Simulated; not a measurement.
# CrNi: what changed settings do, part 2 of 2

Aim: change settings of a sound input for CrNi at random, sound and unsound, see how each run ends, and step back from each failure until it runs.

DFT PBE, scalar-relativistic, plane waves, PAW for the reference; the trials change it, as their inputs show. Earlier steps stand in the parts before.

These settings were drawn at random to show what each does; none of the numbers is a converged property of the crystal.

The input of step 2, to which the differences refer:

```yaml
crystal:
  lattice:
    - [1.2444927944, 0.7185082499, 4.1478027932]
    - [-1.2444927944, 0.7185082499, 4.1478027932]
    - [0.0, -1.4370164998, 4.1478027932]
  atoms:
    - { symbol: Cr, position: [0.0, 0.0, 0.0], spin: 3.0 }
    - { symbol: Ni, position: [0.5, 0.5, 0.5], spin: 2.0 }
basis:
  ecutwfc: 420
kpoints:
  mp_grid: { grid: [6, 6, 6] }
hamiltonian:
  xc: pbe
scf:
  occupations: { method: gaussian, width: 0.1 }
  lower_state_search: "off"
output:
  forces: true
  stress: true
  eigenvalues: true
  populations: true
magnetization:
  spin_polarized: true
```

**6. Trial 3**

The input, input.yaml:

```yaml
crystal:
  lattice:
    - [1.2444927944, 0.7185082499, 4.1478027932]
    - [-1.2444927944, 0.7185082499, 4.1478027932]
    - [0.0, -1.4370164998, 4.1478027932]
  atoms:
    - { symbol: Cr, position: [0.0, 0.0, 0.0] }
    - { symbol: Ni, position: [0.5, 0.5, 0.5] }
basis:
  ecutwfc: 420
kpoints:
  mp_grid: { grid: [6, 6, 6] }
hamiltonian:
  xc: pbe
scf:
  occupations: { method: fermi_dirac, width: 0.3 }
output:
  forces: true
  stress: true
  eigenvalues: true
```

The run is started by

```bash
$ dft run input.yaml --threads 1 --pin off --max-ram 1331MiB --backend cpu --events-out ev --progress --plain --runs-dir out
```

The log of the run, shortened:

```text
Warning: RAYON_NUM_THREADS=1 ignored (pool sized by the plan → 1); use --threads N
[...]
band count auto-derived: 21 (N_el = 32.0; filled up to band 16; 20 by the electrons, moments and atoms)
[...]
Pseudopotentials: kind: paw
Pseudopotential: Cr, paw, valence charge 14, recommended cutoff 420 eV (normal), Cr.paw
Pseudopotential: Ni, paw, valence charge 18, recommended cutoff 420 eV (normal), Ni.paw
Functional definition: PBE
[...]
Crystal: 2 atoms, lattice volume = 22.253 Å³
Basis set: ecut = 420 eV, 421 PW (Γ), FFT grids on a1−a3, a2−a3, a3, exchange–correlation on 36×36×60 points (8 copies of the dense FFT grid, shifted against one another)
Bands: 21, of which v1, the nominal top of the filled ones, is band 16 counted from 1 (15 counted from 0)
Symmetry: 12 space group operations
Space group: R-3m (ITA 166), of the structure as read, at distance tolerance 2.8e-5 Å
k-points: 32 of 216
[...]
SCF iter   1: F=—  HF=-9217.589810 eV  |F-HF|=—  |Δ(HF+E_count)|=         —  Δρ=3.69e-2  dr2=3.61e-1  ethr=1.77e-3  ⟨swp⟩=4.0  Hψ=2347  notcnv=0
[...]
SCF iter   7: F=-9217.574758 eV  HF=-9217.574758 eV  |F-HF|=1.20e-8  |Δ(HF+E_count)|=   5.54e-8  Δρ=1.21e-5  dr2=2.01e-8  ethr=3.13e-10  ⟨swp⟩=5.2  Hψ=2761  notcnv=0
[...]
SCF converged after 7 iterations
Free energy (F): -9217.574758 eV
[...]
E sigma→0 (E₀):  -9217.161103 eV
Entropy (-TS):   -0.827312 eV (-413.656 meV/atom)
Fermi energy:    19.084262 eV
[...]
--- Forces (eV/Å), atoms counted from 1 ---
  atom   1  Cr    -0.00000000     0.00000000     0.00000000
  atom   2  Ni    -0.00000000    -0.00000000    -0.00000000
[...]
--- Stress (GPa, compression-positive) ---
        5.019972       0.000000      -0.000000
        0.000000       5.019972      -0.000000
       -0.000000       0.000000       6.787705
  P = ⅓ Tr σ = 5.6092 GPa (56.092 kbar)
--- Band table (eV; the first three rows and the last of 32) ---
[... band rows left out ...]
[...]
```

It took 2.4 s on 1 thread of an x86-64 CPU, shared host; peak memory 0.31 GiB.

The run converges in 7 SCF iterations on 32 irreducible k-points: energy 1.57 meV per atom above the reference, pressure 5.61 GPa, no gap on the mesh.

**7. Trial 4**

The input, input.yaml:

```yaml
crystal:
  lattice:
    - [1.2444927944, 0.7185082499, 4.1478027932]
    - [-1.2444927944, 0.7185082499, 4.1478027932]
    - [0.0, -1.4370164998, 4.1478027932]
  atoms:
    - { symbol: Cr, position: [0.0, 0.0, 0.0] }
    - { symbol: Ni, position: [0.5, 0.5, 0.5] }
basis:
  ecutwfc: 420
  ecutrho_ratio: 2
kpoints:
  mp_grid: { kspacing: 0.63 }
hamiltonian:
  xc: pw92
scf:
  occupations: { method: gaussian, width: 0.1 }
  n_extra_bands: 0
  convergence: { dr2_threshold: "1e-10 eV" }
  max_iter: 73
output:
  forces: true
  stress: true
  eigenvalues: true
```

The run is started by

```bash
$ dft run input.yaml --threads 1 --pin off --max-ram 1331MiB --backend cpu --events-out ev --progress --plain --runs-dir out
```

The log of the run:

```text
Error: inconsistent input (scf.n_extra_bands, scf.occupations.method): n_bands = 16 leaves no empty band above the 16 bands per channel that the deck's 32 electrons occupy, and the occupations search for the Fermi level (a smearing at a finite width, or tetrahedra): a level found among occupied bands alone can fill a metal as an insulator; raise scf.n_extra_bands until at least 17 bands are solved (omitted, it auto-derives to 20) (see scf.n_extra_bands in the input reference)
```

Run time: 0.37 s. Hardware: 1 thread, shared host; peak memory 0.09 GiB.

The program refuses the input.

**8. Trial 4, with the band count set back**

Edit input.yaml of step 7 so:

```diff
@@ -17,3 +17,2 @@
   occupations: { method: gaussian, width: 0.1 }
-  n_extra_bands: 0
   convergence: { dr2_threshold: "1e-10 eV" }
```

The run is started by

```bash
$ dft run input.yaml --threads 1 --pin off --max-ram 1331MiB --backend cpu --events-out ev --progress --plain --runs-dir out
```

The log of the run, shortened:

```text
Warning: basis.ecutrho_ratio = 2 (ecutrho = 840 eV) is below the records' recommended 1680 eV
settings of this run that can trade accuracy for cost: basis.ecutrho_ratio < 4. Do not mix this run's numbers with those of runs without the same settings; the input reference describes each key
Warning: RAYON_NUM_THREADS=1 ignored (pool sized by the plan → 1); use --threads N
[...]
Pseudopotentials: kind: paw
Pseudopotential: Cr, paw, valence charge 14, recommended cutoff 420 eV (normal), Cr.paw
Pseudopotential: Ni, paw, valence charge 18, recommended cutoff 420 eV (normal), Ni.paw
Functional definition: SPW92
[...]
Crystal: 2 atoms, lattice volume = 22.253 Å³
Basis set: ecut = 420 eV, 421 PW (Γ), FFT grids on a1−a3, a2−a3, a3
Bands: 20, of which v1, the nominal top of the filled ones, is band 16 counted from 1 (15 counted from 0)
Symmetry: 12 space group operations
Space group: R-3m (ITA 166), of the structure as read, at distance tolerance 2.8e-5 Å
[...]
SCF converged after 8 iterations
Free energy (F): -9096.221172 eV
[...]
E sigma→0 (E₀):  -9096.214153 eV
Entropy (-TS):   -0.014039 eV (-7.019 meV/atom)
Fermi energy:    18.561873 eV
[...]
--- Forces (eV/Å), atoms counted from 1 ---
  atom   1  Cr    -0.00000000     0.00000000    -0.00000000
  atom   2  Ni    -0.00000000     0.00000000    -0.00000000
[...]
--- Stress (GPa, compression-positive) ---
      -16.162699       0.000000      -0.000000
        0.000000     -16.162699       0.000000
       -0.000000       0.000000     -14.671800
  P = ⅓ Tr σ = -15.6657 GPa (-156.657 kbar)
--- Band table (eV; the first three rows and the last of 19) ---
  k-point 0: bands = ["-83.9517", "-52.4514", "-44.9918", "-44.5629", "-44.5629", "-24.2354", "-23.5930", "-23.5930", "10.0284", "13.9992", "16.6042", "16.6042", "16.8079", "17.0953", "17.0953", "18.4757", "18.5982", "18.5982", "20.2331", "20.2331"]
[...]
settings of this run that can trade accuracy for cost: basis.ecutrho_ratio < 4. Do not mix this run's numbers with those of runs without the same settings; the input reference describes each key
```

Wall time 2.4 s (1 thread of an x86-64 CPU, shared host); peak memory 0.3 GiB.

The run converges in 8 SCF iterations on 19 irreducible k-points: pressure -15.67 GPa, no gap on the mesh. It warns that the density cutoff lies under the recommended one.

**9. Trial 5**

The input, input.yaml:

```yaml
crystal:
  lattice:
    - [1.2444927944, 0.7185082499, 4.1478027932]
    - [-1.2444927944, 0.7185082499, 4.1478027932]
    - [0.0, -1.4370164998, 4.1478027932]
  atoms:
    - { symbol: Cr, position: [0.0, 0.0, 0.0] }
    - { symbol: Ni, position: [0.5, 0.5, 0.5] }
total_charge: 1
basis:
  ecutwfc: 420
kpoints:
  mp_grid: { kspacing: 0.88 }
hamiltonian:
  xc: pbe
scf:
  occupations: { method: fermi_dirac, width: "100 K" }
  mixing: { algorithm: msr1, beta: 0.055, ndim: 12 }
  initial_density: { chi_scale: 0, normalization: atom }
  max_iter: 85
output:
  forces: true
  stress: true
  eigenvalues: true
```

The run is started by

```bash
$ dft run input.yaml --threads 1 --pin off --max-ram 1331MiB --backend cpu --events-out ev --progress --plain --runs-dir out
```

The log of the run, shortened:

```text
[...]
SCF converged after 19 iterations
Free energy (F): -9235.803310 eV
[...]
E sigma→0 (E₀):  -9235.802554 eV
Entropy (-TS):   -0.001512 eV (-0.756 meV/atom)
Fermi energy:    18.408658 eV
[...]
--- Forces (eV/Å), atoms counted from 1 ---
  atom   1  Cr    -0.00000000     0.00000000     0.00000000
  atom   2  Ni    -0.00000000    -0.00000000     0.00000000
[...]
--- Stress (GPa, compression-positive) ---
       43.875999       0.000000      -0.000000
        0.000000      43.875999      -0.000000
       -0.000000      -0.000000      38.788698
  P = ⅓ Tr σ = 42.1802 GPa (421.802 kbar)
--- Band table (eV; the first three rows and the last of 13) ---
  k-point 0: bands = ["-85.0035", "-53.4211", "-45.4957", "-45.1300", "-45.1300", "-24.8053", "-24.1459", "-24.1459", "10.8763", "14.3906", "16.6858", "16.6858", "16.9027", "17.1692", "17.1692", "18.6137", "18.6137", "19.2857", "20.1538", "20.1538"]
[...]
```

Wall time 2.5 s (1 thread of an x86-64 CPU, shared host); peak memory 0.29 GiB.

The run converges in 19 SCF iterations on 13 irreducible k-points: pressure 42.18 GPa (with the neutralising background of the charged cell), no gap on the mesh.

**10. Trial 6**

The input, input.yaml:

```yaml
crystal:
  lattice:
    - [1.7194487168, 0.680951957, 3.8128351553]
    - [-1.0346899552, 0.5683770496, 3.6268833675]
    - [0.2448866511, -1.5291859719, 3.7683378291]
  atoms:
    - { symbol: Cr, position: [0.0, 0.0, 0.0] }
    - { symbol: Ni, position: [0.5, 0.5, 0.5] }
basis:
  ecutwfc: 420
  ecutrho_ratio: 2
kpoints:
  mp_grid: { kspacing: 0.84 }
hamiltonian:
  xc: pbesol
scf:
  occupations: { method: gaussian, width: 0.1 }
  max_iter: 60
output:
  forces: true
  stress: true
  eigenvalues: true
```

The run is started by

```bash
$ dft run input.yaml --threads 1 --pin off --max-ram 1331MiB --backend cpu --events-out ev --progress --plain --runs-dir out
```

The log of the run, shortened:

```text
Warning: basis.ecutrho_ratio = 2 (ecutrho = 840 eV) is below the records' recommended 1680 eV
settings of this run that can trade accuracy for cost: basis.ecutrho_ratio < 4. Do not mix this run's numbers with those of runs without the same settings; the input reference describes each key
Warning: RAYON_NUM_THREADS=1 ignored (pool sized by the plan → 1); use --threads N
[...]
Pseudopotentials: kind: paw
Pseudopotential: Cr, paw, valence charge 14, recommended cutoff 420 eV (normal), Cr.paw
Pseudopotential: Ni, paw, valence charge 18, recommended cutoff 420 eV (normal), Ni.paw
Functional definition: PBEsol
[...]
Crystal: 2 atoms, lattice volume = 21.981 Å³
Basis set: ecut = 420 eV, 433 PW (Γ), FFT grids on a1−a3, a2−a3, a2, exchange–correlation on 36×36×48 points (8 copies of the dense FFT grid, shifted against one another)
Bands: 20, of which v1, the nominal top of the filled ones, is band 16 counted from 1 (15 counted from 0)
[...]
SCF converged after 7 iterations
Free energy (F): -9153.317790 eV
[...]
E sigma→0 (E₀):  -9153.309452 eV
Entropy (-TS):   -0.016677 eV (-8.339 meV/atom)
Fermi energy:    19.309186 eV
[...]
--- Forces (eV/Å), atoms counted from 1 ---
  atom   1  Cr     0.00000000     0.00000000     0.00000000
  atom   2  Ni     0.00000000     0.00000000     0.00000000
[...]
--- Stress (GPa, compression-positive) ---
      -16.923255       3.729251     -11.128432
        3.729271      -0.629125       6.880092
      -11.128440       6.880083      31.351256
  P = ⅓ Tr σ = 4.5996 GPa (45.996 kbar)
--- Band table (eV; the first three rows and the last of 36) ---
  k-point 0: bands = ["-84.0557", "-52.2167", "-44.8348", "-44.4695", "-44.3787", "-23.8078", "-23.4212", "-23.1784", "10.4448", "14.4145", "16.1997", "16.5047", "16.8930", "17.4960", "18.3896", "19.0401", "20.0929", "20.6767", "20.9988", "21.1942"]
[...]
settings of this run that can trade accuracy for cost: basis.ecutrho_ratio < 4. Do not mix this run's numbers with those of runs without the same settings; the input reference describes each key
```

It took 3.4 s on 1 thread of an x86-64 CPU, shared host; peak memory 0.32 GiB.

The run converges in 7 SCF iterations on 36 irreducible k-points: pressure 4.60 GPa, no gap on the mesh. It warns that the density cutoff lies under the recommended one.

**11. Summary of the trials**

What follows sums up all 2 parts.

| trial | keys drawn | first outcome | set back | last run, energy against the reference (per atom) | its CPU time |
| --- | --- | --- | --- | --- | --- |
| 1 | the dispersion correction, the occupations | converged | none | n/a | 2.1 s |
| 2 | the SCF limits, the k-points | not converged | the SCF limits | 11.8 meV | 2.3 s |
| 3 | the occupations | converged | none | 1.57 meV | 2.4 s |
| 4 | the band count, the SCF limits, the k-points, the density cutoff, the functional | refused | the band count | n/a | 2.4 s |
| 5 | the charge, the k-points, the mixing, the occupations | converged | none | n/a | 2.5 s |
| 6 | the structure, the SCF limits, the k-points, the density cutoff, the functional | converged | none | n/a | 3.4 s |

Of the 6 drawn inputs in this table 4 converged at once. Energies (at zero smearing) are compared only where functional, U, dispersion, potentials, charge, fields and number of atoms are the reference's. Settings here are deliberately varied, not converged.
